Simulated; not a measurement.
# ZnPt3: candidate structures, part 3 of 4

2 trial structures of ZnPt3 are relaxed, then compared.

DFT PBE, scalar-relativistic, plane waves, PAW. The steps go on from the part before.

## (8) Rough relaxation on the coarse mesh (candidate B)

input.yaml

```yaml
crystal:
  lattice:
    - [0.0, 3.1602783506, 3.1602783506]
    - [3.1602783506, 0.0, 3.1602783506]
    - [3.1602783506, 3.1602783506, 0.0]
  atoms:
    - { symbol: Zn, position: [0.0, 0.0, 0.0] }
    - { symbol: Pt, position: [0.5, 0.5, 0.5] }
    - { symbol: Pt, position: [0.25, 0.25, 0.25] }
    - { symbol: Pt, position: [0.75, 0.75, 0.75] }
basis:
  ecutwfc: 420
kpoints:
  mp_grid: { grid: [6, 6, 6] }
hamiltonian:
  xc: pbe
scf:
  occupations: { method: gaussian, width: 0.1 }
  lower_state_search: "off"
output:
  forces: true
  stress: true
  eigenvalues: true
relax:
  adjacent_minimum: "off"
  f_tol: 0.04
  max_steps: 70
  cell: { stress_tol: 0.4 }
```

Launch:

```
> dft run input.yaml --threads 1 --pin off --max-ram 2560MiB --backend cpu --events-out ev --progress --plain --runs-dir out
```

The log of the run:

```text
Warning: RAYON_NUM_THREADS=1 ignored (pool sized by the plan → 1); use --threads N
Engine: dft, x86_64-unknown-linux-gnu
Pseudopotentials: kind: paw
Pseudopotential: Zn, paw, valence charge 12, recommended cutoff 420 eV (normal), Zn.paw
Pseudopotential: Pt, paw, valence charge 18, recommended cutoff 420 eV (normal), Pt.paw
Functional definition: PBE
  parameter kappa = 0.804
  parameter beta = 0.06672455060314922
  exchange = pbe_x(kappa = kappa, mu = beta*pi^2/3)
  correlation = pbe_c(beta = beta)
Crystal: 4 atoms, lattice volume = 63.126 Å³
Basis set: ecut = 420 eV, 1243 PW (Γ), exchange–correlation on 60×60×60 points (8 copies of the dense FFT grid, shifted against one another)
Bands: 40, of which v1, the nominal top of the filled ones, is band 33 counted from 1 (32 counted from 0)
Symmetry: 48 space group operations
Space group: Fm-3m (ITA 225), of the structure as read, at distance tolerance 4.0e-5 Å
k-points: 16 of 216
Non-local potential: Zn, projectors of the file, l = 0: 2, l = 1: 2, l = 2: 3, l = 3: 1
Non-local potential: Pt, projectors of the file, l = 0: 3, l = 1: 2, l = 2: 2, l = 3: 1
PAW form: soft (Blöchl's): semilocal exchange-correlation on the pseudo side does not see the compensation charge
PAW one-centre angular grid: Zn, 590 points (default); XC on 64 Gauss nodes
PAW one-centre angular grid: Pt, 590 points (default); XC on 64 Gauss nodes
Initial density: superposition of atomic densities (neutral atoms: chi_scale 0, normalization atom), corrected by the library's trained network
Initial wavefunctions: pseudopotential atomic-orbital guess
Functional: x = pbe(κ = 0.804, μ = 0.2195149727645171), c = pbe(β = 0.06672455060314922)
SCF iter   1: F=—  HF=-40888.771341 eV  |F-HF|=—  |Δ(HF+E_count)|=         —  Δρ=4.51e-3  dr2=9.46e-3  ethr=1.77e-3  ⟨swp⟩=5.6  Hψ=2226  notcnv=0  defer=3
preconditioner: auto → Kerker (q_TF=auto, 2.749 Å⁻¹)  [metal: Δε(μ)=0.083 eV  Ē_g=9.160 eV  σ=0.100 eV  W_gap=0.38  n_scr=14 (ndim 8)  ℏωp=30.3 eV  f_vac=0.000  D(μ)=2.06/eV (n_scr^D=14)]
SCF iter   2: F=—  HF=-40888.773540 eV  |F-HF|=—  |Δ(HF+E_count)|=   2.20e-3  Δρ=2.59e-3  dr2=3.13e-3  ethr=1.43e-5  ⟨swp⟩=1.9  Hψ=974  notcnv=0  defer=3
SCF iter   3: F=—  HF=-40888.773365 eV  |F-HF|=—  |Δ(HF+E_count)|=   1.74e-4  Δρ=4.80e-4  dr2=1.64e-4  ethr=4.74e-6  ⟨swp⟩=2.3  Hψ=924  notcnv=0  defer=3
SCF iter   4: F=—  HF=-40888.773323 eV  |F-HF|=—  |Δ(HF+E_count)|=   4.24e-5  Δρ=3.02e-4  dr2=3.04e-5  ethr=2.48e-7  ⟨swp⟩=2.0  Hψ=895  notcnv=0  defer=3
SCF iter   5: F=—  HF=-40888.773313 eV  |F-HF|=—  |Δ(HF+E_count)|=   9.95e-6  Δρ=1.26e-4  dr2=8.59e-6  ethr=4.61e-8  ⟨swp⟩=2.0  Hψ=743  notcnv=0  defer=3
SCF iter   6: F=—  HF=-40888.773310 eV  |F-HF|=—  |Δ(HF+E_count)|=   2.95e-6  Δρ=3.88e-5  dr2=1.07e-6  ethr=1.30e-8  ⟨swp⟩=2.0  Hψ=734  notcnv=0  defer=3
SCF iter   7: F=-40888.773309 eV  HF=-40888.773309 eV  |F-HF|=1.92e-8  |Δ(HF+E_count)|=   3.37e-7  Δρ=5.61e-6  dr2=2.66e-8  ethr=1.52e-10  ⟨swp⟩=5.9  Hψ=2759  notcnv=0
SCF 1 converged in 7 iterations: F = -40888.773309 eV  dr2 = 2.66e-8
relax step   1: F+E_penalty+E_count = -40888.77330945 eV  Δ(F+E_penalty+E_count) = +0.000e0 eV  max|allowed force component| = 3.701e-17 eV/Å  Δτ_max = 0.0000 Å  P = -4.381 GPa  Ω = 63.126 Å³  (7 SCF iters, dr2 threshold 1.00e-7 eV, accepted)
Crystal: 4 atoms, lattice volume = 59.665 Å³
Basis set: ecut = 420 eV, 1211 PW (Γ), exchange–correlation on 60×60×60 points (8 copies of the dense FFT grid, shifted against one another)
Initial density: handed on by an earlier stage of this run
Initial wavefunctions: those handed on with the density
iter 1 solved again at ethr=2.44e-5 eV; its pass at ethr=3.10e-3 eV (dr2=1.61e-2 eV) is discarded
SCF iter   1: F=—  HF=-40888.755181 eV  |F-HF|=—  |Δ(HF+E_count)|=         —  Δρ=4.61e-3  dr2=1.66e-2  ethr=2.44e-5  ⟨swp⟩=1.2  Hψ=2759  notcnv=0
preconditioner: auto → Kerker (q_TF=auto, 2.775 Å⁻¹)  [metal: Δε(μ)=0.112 eV  Ē_g=9.587 eV  σ=0.100 eV  W_gap=0.45  n_scr=14 (ndim 8)  ℏωp=31.2 eV  f_vac=0.000  D(μ)=2.08/eV (n_scr^D=14)]
SCF iter   2: F=—  HF=-40888.752337 eV  |F-HF|=—  |Δ(HF+E_count)|=   2.84e-3  Δρ=2.67e-3  dr2=5.36e-3  ethr=2.44e-5  ⟨swp⟩=1.0  Hψ=640  notcnv=0
SCF iter   3: F=—  HF=-40888.751184 eV  |F-HF|=—  |Δ(HF+E_count)|=   1.15e-3  Δρ=8.71e-4  dr2=4.92e-4  ethr=8.13e-6  ⟨swp⟩=2.0  Hψ=884  notcnv=0
SCF iter   4: F=—  HF=-40888.750989 eV  |F-HF|=—  |Δ(HF+E_count)|=   1.95e-4  Δρ=3.34e-4  dr2=6.15e-5  ethr=7.46e-7  ⟨swp⟩=2.0  Hψ=907  notcnv=0
SCF iter   5: F=—  HF=-40888.750973 eV  |F-HF|=—  |Δ(HF+E_count)|=   1.62e-5  Δρ=8.40e-5  dr2=4.20e-6  ethr=9.32e-8  ⟨swp⟩=2.8  Hψ=1135  notcnv=0
SCF iter   6: F=-40888.750972 eV  HF=-40888.750972 eV  |F-HF|=7.36e-8  |Δ(HF+E_count)|=   4.27e-7  Δρ=1.69e-5  dr2=1.54e-7  ethr=6.06e-10  ⟨swp⟩=3.6  Hψ=2685  notcnv=0
SCF 2 converged in 6 iterations: F = -40888.750972 eV  dr2 = 1.54e-7
relax step   2: F+E_penalty+E_count = -40888.75097209 eV  Δ(F+E_penalty+E_count) = +2.234e-2 eV  max|allowed force component| = 2.591e-16 eV/Å  Δτ_max = 0.0000 Å  P = +7.311 GPa  Ω = 59.665 Å³  energy of the carried Pulay correction = +1.871e-3 eV  (6 SCF iters, dr2 threshold 4.00e-7 eV, rejected (line search))
Crystal: 4 atoms, lattice volume = 61.783 Å³
iter 1 solved again at ethr=9.71e-6 eV; its pass at ethr=3.10e-3 eV (dr2=6.41e-3 eV) is discarded
SCF iter   1: F=—  HF=-40888.795785 eV  |F-HF|=—  |Δ(HF+E_count)|=         —  Δρ=2.83e-3  dr2=6.56e-3  ethr=9.71e-6  ⟨swp⟩=1.4  Hψ=2871  notcnv=0
preconditioner: auto → Kerker (q_TF=auto, 2.758 Å⁻¹)  [metal: Δε(μ)=0.007 eV  Ē_g=9.311 eV  σ=0.100 eV  W_gap=0.04  n_scr=14 (ndim 8)  ℏωp=30.6 eV  f_vac=0.000  D(μ)=2.00/eV (n_scr^D=14)]
SCF iter   2: F=—  HF=-40888.794688 eV  |F-HF|=—  |Δ(HF+E_count)|=   1.10e-3  Δρ=1.66e-3  dr2=2.17e-3  ethr=9.71e-6  ⟨swp⟩=1.0  Hψ=640  notcnv=0
SCF iter   3: F=—  HF=-40888.794232 eV  |F-HF|=—  |Δ(HF+E_count)|=   4.57e-4  Δρ=5.41e-4  dr2=1.96e-4  ethr=3.29e-6  ⟨swp⟩=2.1  Hψ=891  notcnv=0
SCF iter   4: F=—  HF=-40888.794161 eV  |F-HF|=—  |Δ(HF+E_count)|=   7.05e-5  Δρ=2.00e-4  dr2=2.49e-5  ethr=2.97e-7  ⟨swp⟩=2.0  Hψ=905  notcnv=0
SCF iter   5: F=—  HF=-40888.794148 eV  |F-HF|=—  |Δ(HF+E_count)|=   1.35e-5  Δρ=5.38e-5  dr2=1.84e-6  ethr=3.77e-8  ⟨swp⟩=2.8  Hψ=1099  notcnv=0
SCF iter   6: F=—  HF=-40888.794153 eV  |F-HF|=—  |Δ(HF+E_count)|=   5.20e-6  Δρ=9.96e-6  dr2=6.20e-8  ethr=2.78e-9  ⟨swp⟩=2.2  Hψ=921  notcnv=0
SCF iter   7: F=-40888.794153 eV  HF=-40888.794153 eV  |F-HF|=3.35e-10  |Δ(HF+E_count)|=   7.25e-9  Δρ=2.53e-6  dr2=2.49e-9  ethr=3.88e-12  ⟨swp⟩=3.0  Hψ=2513  notcnv=0
SCF 3 converged in 7 iterations: F = -40888.794153 eV  dr2 = 2.49e-9
relax step   3: F+E_penalty+E_count = -40888.79415277 eV  Δ(F+E_penalty+E_count) = -2.084e-2 eV  max|allowed force component| = 3.284e-16 eV/Å  Δτ_max = 0.0000 Å  P = -0.329 GPa  Ω = 61.783 Å³  energy of the carried Pulay correction = +7.138e-4 eV  (7 SCF iters, accepted)
Initial wavefunctions: pseudopotential atomic-orbital guess (no wavefunctions were taken with the density)
iter 1 solved again at ethr=4.07e-8 eV; its pass at ethr=3.10e-3 eV (dr2=2.68e-5 eV) is discarded
SCF iter   1: F=—  HF=-40888.793413 eV  |F-HF|=—  |Δ(HF+E_count)|=         —  Δρ=5.82e-5  dr2=4.08e-7  ethr=4.07e-8  ⟨swp⟩=3.0  Hψ=3876  notcnv=0
preconditioner: auto → Kerker (q_TF=auto, 2.758 Å⁻¹)  [metal: Δε(μ)=0.006 eV  Ē_g=9.314 eV  σ=0.100 eV  W_gap=0.04  n_scr=14 (ndim 8)  ℏωp=30.6 eV  f_vac=0.000  D(μ)=2.03/eV (n_scr^D=14)]
SCF iter   2: F=—  HF=-40888.793417 eV  |F-HF|=—  |Δ(HF+E_count)|=   4.10e-6  Δρ=4.68e-5  dr2=5.38e-7  ethr=6.18e-10  ⟨swp⟩=2.1  Hψ=973  notcnv=0
SCF iter   3: F=—  HF=-40888.793417 eV  |F-HF|=—  |Δ(HF+E_count)|=   5.79e-9  Δρ=1.60e-5  dr2=6.65e-8  ethr=6.18e-10  ⟨swp⟩=2.0  Hψ=741  notcnv=0
SCF iter   4: F=—  HF=-40888.793417 eV  |F-HF|=—  |Δ(HF+E_count)|=   4.03e-8  Δρ=2.19e-6  dr2=3.93e-9  ethr=1.01e-10  ⟨swp⟩=2.2  Hψ=871  notcnv=0
iter 5 did not close the SCF: its close was put off for the readings that it lacked (scf_convergence_deferred on its scf_iter line)
SCF iter   5: F=-40888.793417 eV  HF=-40888.793417 eV  |F-HF|=1.24e-10  |Δ(HF+E_count)|=   2.72e-9  Δρ=5.39e-7  dr2=2.12e-10  ethr=5.96e-12  ⟨swp⟩=2.0  Hψ=898  notcnv=0
SCF iter   6: F=-40888.793417 eV  HF=-40888.793417 eV  |F-HF|=1.46e-11  |Δ(HF+E_count)|=  2.91e-11  Δρ=1.19e-7  dr2=1.65e-11  ethr=1.00e-12  ⟨swp⟩=2.0  Hψ=1852  notcnv=0
SCF 4 converged in 6 iterations: F = -40888.793417 eV  dr2 = 1.65e-11
relax step   4: F+E_penalty+E_count = -40888.79341719 eV  Δ(F+E_penalty+E_count) = +7.356e-4 eV  max|allowed force component| = 2.683e-16 eV/Å  Δτ_max = 0.0000 Å  P = -0.321 GPa  Ω = 61.783 Å³  stress off target by 3.21e-1 GPa  SCF on the basis re-selected at this cell (its energy is not comparable with the rows above)  (6 SCF iters)
basis re-selected at this cell: Δ(F+E_penalty+E_count) = +7.356e-4 eV, ΔP = +0.007 GPa vs the last step (what re-selecting the basis moved, of the pressure what is left beyond the Pulay correction that the steps carried, after the strain that the cell walked since its last selection, with what the two solves' SCF thresholds leave and, on support functions, any second-order correction that the steps lacked; it is no measure of the basis error at this ecutwfc). This SCF's stress stands 3.21e-1 GPa from its target on what of the cell is left free (relax.cell.stress_tol is 4.00e-1 GPa) and its largest allowed force component is 2.68e-16 eV/Å (relax.f_tol is 4.00e-2 eV/Å): within both
SCF converged after 6 iterations
Free energy (F): -40888.793417 eV
Harris-Foulkes:  -40888.793417 eV  (|F-HF|=1.46e-11)
Internal energy: -40888.783274 eV  (E = F + TS)
E sigma→0 (E₀):  -40888.788346 eV
Entropy (-TS):   -0.010143 eV (-2.536 meV/atom)
Fermi energy:    19.312698 eV
--- Per-component energies (eV) ---
  E_band       = -420.696257
  E_kinetic    = 2045.187020
  E_local      = -6197.687008  (includes V_loc(G=0)·N_el)
  E_nonlocal   = 1213.950979
  E_hartree    = 2370.065524
  E_xc         = -922.410365
  E_vxc        = -960.299173  (∫ρ·V_xc dr)
  E_paw        = -30189.838381  (= ΣΔE_a)
  E_vpaw       = -1261.979401  (= ΣTr[D̂ρ^β])
  E_aug_tail   = 0.000224  (compensation charges beyond the density's cutoff)
  E_ewald      = -9208.051267
  E_smearing   = -0.010143  (= −TS)
  E_closure    = 0.000000  (closes the sum)
  Σ components = -40888.793417   (vs F -40888.793417, Δ=0.00e0)
--- Forces (eV/Å), atoms counted from 1 ---
  atom   1  Zn    -0.00000000     0.00000000    -0.00000000
  atom   2  Pt     0.00000000    -0.00000000    -0.00000000
  atom   3  Pt     0.00000000    -0.00000000     0.00000000
  atom   4  Pt    -0.00000000    -0.00000000    -0.00000000
  max |Σ_I F_I| component: 3.70e-17 eV/Å
--- Stress (GPa, compression-positive) ---
       -0.321203      -0.000000      -0.000000
       -0.000000      -0.321203       0.000000
       -0.000000       0.000000      -0.321203
  P = ⅓ Tr σ = -0.3212 GPa (-3.212 kbar)
--- Band table (eV; the first three rows and the last of 16) ---
  k-point 0: bands = ["-78.6523", "-78.6335", "-78.6064", "-32.9762", "-32.9762", "-32.9762", "-32.9054", "-32.9054", "-32.9054", "-32.7405", "-32.7405", "-32.7405", "9.6734", "12.2960", "12.2960", "12.5502", "12.5502", "12.5502", "14.6684", "14.6684", "14.7855", "14.7855", "14.7855", "15.5180", "15.5180", "15.5180", "18.5586", "18.5586", "18.6168", "18.6168", "18.6168", "18.8009", "18.8009", "22.6907", "24.5950", "25.7510", "25.7510", "25.7510", "26.8513", "26.8513"]
  k-point 1: bands = ["-78.6502", "-78.6339", "-78.6082", "-32.9866", "-32.9866", "-32.9860", "-32.8968", "-32.8968", "-32.8824", "-32.7542", "-32.7385", "-32.7385", "10.0734", "12.3788", "12.3788", "12.5011", "12.5454", "12.5454", "14.4694", "14.4694", "14.5188", "15.0775", "15.0775", "15.5894", "15.5894", "15.6599", "17.8029", "18.1253", "18.1253", "18.5039", "18.5039", "18.9507", "18.9507", "23.0072", "23.4396", "25.6514", "25.8001", "25.8001", "26.2703", "26.2873"]
  k-point 2: bands = ["-78.6450", "-78.6348", "-78.6124", "-33.0028", "-33.0028", "-32.9838", "-32.8848", "-32.8848", "-32.8681", "-32.7718", "-32.7343", "-32.7343", "11.1668", "12.4660", "12.5270", "12.5270", "12.5502", "12.5502", "14.0615", "14.5316", "14.5316", "15.0147", "15.0147", "15.1658", "16.0381", "16.0381", "17.0231", "17.3744", "17.3744", "18.4226", "18.4226", "18.8767", "18.8767", "20.7298", "23.6013", "25.6277", "25.6277", "25.6709", "25.9161", "25.9161"]
  k-point 15: bands = ["-78.6364", "-78.6356", "-78.6203", "-33.0480", "-33.0174", "-32.9438", "-32.9142", "-32.8486", "-32.8460", "-32.7844", "-32.7399", "-32.7261", "12.1888", "12.2926", "12.4262", "12.5547", "12.6336", "13.0871", "13.5946", "14.0647", "14.6156", "15.1238", "15.3088", "16.0124", "16.0276", "16.5518", "16.8193", "17.5095", "17.5928", "18.2751", "18.5392", "18.8681", "18.8817", "19.5088", "19.5480", "19.6252", "25.9195", "26.0773", "29.4101", "29.5625"]
--- Relaxed structure (3 steps of the walk, 2 accepted, 1 SCFs on fresh bases) ---
  F+E_penalty+E_count = -40888.79341719 eV   max|allowed force component| = 2.683e-16 eV/Å   (the final SCF, on the basis selected at the relaxed cell)
  cell:  # Å, volume = 61.7827 Å³
    - [-1.019074406579118e-34, 3.1377069110616227, 3.1377069110616227]
    - [3.1377069110616227, -5.09537203289559e-34, 3.1377069110616227]
    - [3.1377069110616227, 3.1377069110616227, -1.019074406579118e-34]
  atoms:
    - { symbol: Zn, position: [3.134375508742298e-36, 3.57080754160514e-37, 1.1863016165999325e-35] }
    - { symbol: Pt, position: [0.49999999999999994, 0.49999999999999994, 0.49999999999999994] }
    - { symbol: Pt, position: [0.24999999999999997, 0.24999999999999997, 0.24999999999999997] }
    - { symbol: Pt, position: [0.7499999999999999, 0.7499999999999999, 0.7499999999999999] }
```

Wall time 14 s (1 thread of Intel Xeon Platinum 8259CL at 2.50GHz (Skylake/Cascade Lake), shared host); peak memory 0.42 GiB.

The steps of the relaxation:

```csv
step,energy from step 1 (eV/cell),largest force component (eV/Å),pressure (GPa),volume (Å³)
1,0.0000,0.0000,-4.38,63.13
2,0.0223,0.0000,7.31,59.66
3,-0.0208,0.0000,-0.33,61.78
4,-0.0201,0.0000,-0.32,61.78
```

Step 1 is the start. Step 4 repeats the geometry before it on a plane-wave basis chosen anew for that cell, so its energy need not be comparable with the rows above. Step 2 was tried and not accepted.

Lengths and angles in the start's conventional setting:

|  | before | after | change |
| --- | --- | --- | --- |
| a (Å) | 6.321 | 6.275 | -0.7 % |
| b (Å) | 6.321 | 6.275 | -0.7 % |
| c (Å) | 6.321 | 6.275 | -0.7 % |
| volume (Å³/atom) | 15.78 | 15.45 | -2.1 % |
| shortest distance (Å) | 2.737 | 2.717 | -0.7 % |
| space group (0.01 Å) | Fm-3m | Fm-3m | same |

The run keeps the 48 symmetry operations of the start, so it could not have lowered the symmetry.

[end of part 3 of 4]
